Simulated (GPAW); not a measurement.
Write an ASE script for GPAW 26.7.0 that does the following.

```
Task                : relaxation of cell and atoms
Functional          : PBEsol
Potentials or basis : PAW data sets generated in the run's folder for this functional
Cutoff              : 800 eV
Basis               : pw
k mesh              : 6 × 6 × 6
Occupations         : fermi-dirac, width 0.05 eV
Spin                : no spin polarisation
Target pressure     : 30 GPa
Maxiter             : 150
Optimizer           : BFGS
Fmax                : 0.02 eV/Å
Max steps           : 60
Target pressure     : 30 GPa
Convergence         : density=1e-05 forces=0.0001
```

KHfO3:

```xyz
5
Lattice="4.1780 0.0000 0.0000 0.0000 4.1780 0.0000 0.0000 0.0000 4.1780" Properties=species:S:1:pos:R:3 pbc="T T T"
Hf    0.0000    0.0000    0.0000
K     2.0890    2.0890    2.0890
O     0.0000    0.0000    2.0890
O     0.0000    2.0890    0.0000
O     2.0890    0.0000    0.0000
```

The cell comes from a database or a generator and needn't be the stable form of this composition.

These files were run (other wordings do the same):

run.py

```python
from ase import Atoms
from ase.filters import FrechetCellFilter
from ase.io import write
from ase.optimize import BFGS
from ase.units import GPa
from gpaw import GPAW, PW, setup_paths

setup_paths.insert(0, '.')

atoms = Atoms(['Hf', 'K', 'O', 'O', 'O'],
              cell=[[4.177954, 0.0, 0.0],
                    [0.0, 4.177954, 0.0],
                    [0.0, 0.0, 4.177954]],
              scaled_positions=[[0.0, 0.0, 0.0],
                                [0.5, 0.5, 0.5],
                                [0.0, 0.0, 0.5],
                                [0.0, 0.5, 0.0],
                                [0.5, 0.0, 0.0]],
              pbc=True)

calc = GPAW(mode=PW(800),
            xc='PBEsol',
            kpts={'size': (6, 6, 6), 'gamma': True},
            occupations={'name': 'fermi-dirac', 'width': 0.05},
            nbands=35,
            convergence={'density': 1e-05, 'forces': 0.0001},
            maxiter=150,
            txt='gpaw.txt')
atoms.calc = calc
opt = BFGS(FrechetCellFilter(atoms, scalar_pressure=30 * GPa), trajectory='relax.traj', logfile='-')
done = opt.run(fmax=0.02, steps=60)
calc.write('gs.gpw')
write('result.traj', atoms)
print('Converged:', done)
print('Cell:', atoms.cell.cellpar().round(4))
print('Volume:', round(atoms.get_volume(), 4))
print(atoms.get_scaled_positions().round(5))
```

Potentials or basis: PAW data sets generated in the run's folder for this functional, pw.

Run with:

```sh
$ gpaw-setup -f PBEsol Hf K O
$ OMP_NUM_THREADS=1 python run.py
```

Results of the run:

The relaxed volume is 12.26 Å³/atom, the relaxed cell is a = 3.943 Å, b = 3.943 Å, c = 3.943 Å, α = 90.00°, β = 90.00°, γ = 90.00° and the space group after relaxing (to 0.05 Å) is Pm-3m (No. 221). The energy change on relaxing (the enthalpy is what falls) is +166.0 meV/atom, the ionic steps are 5 and the pressure after relaxing is 30.0 GPa. The band gap on the k mesh is none (metal or under the smearing width).

Caveat: the real-space grid changes only in steps as the cell moves; the volume moved by over 15 % at a fixed basis, so the end points are rough; an odd number of electrons without spin polarisation forces a metal; a magnetic or distorted state may lie lower.

Run time: 3.8 min on 1 thread of Intel(R) Xeon(R) Platinum 8259CL CPU @ 2.50GHz (Skylake/Cascade Lake), on a shared host, peak memory 0.28 GiB.
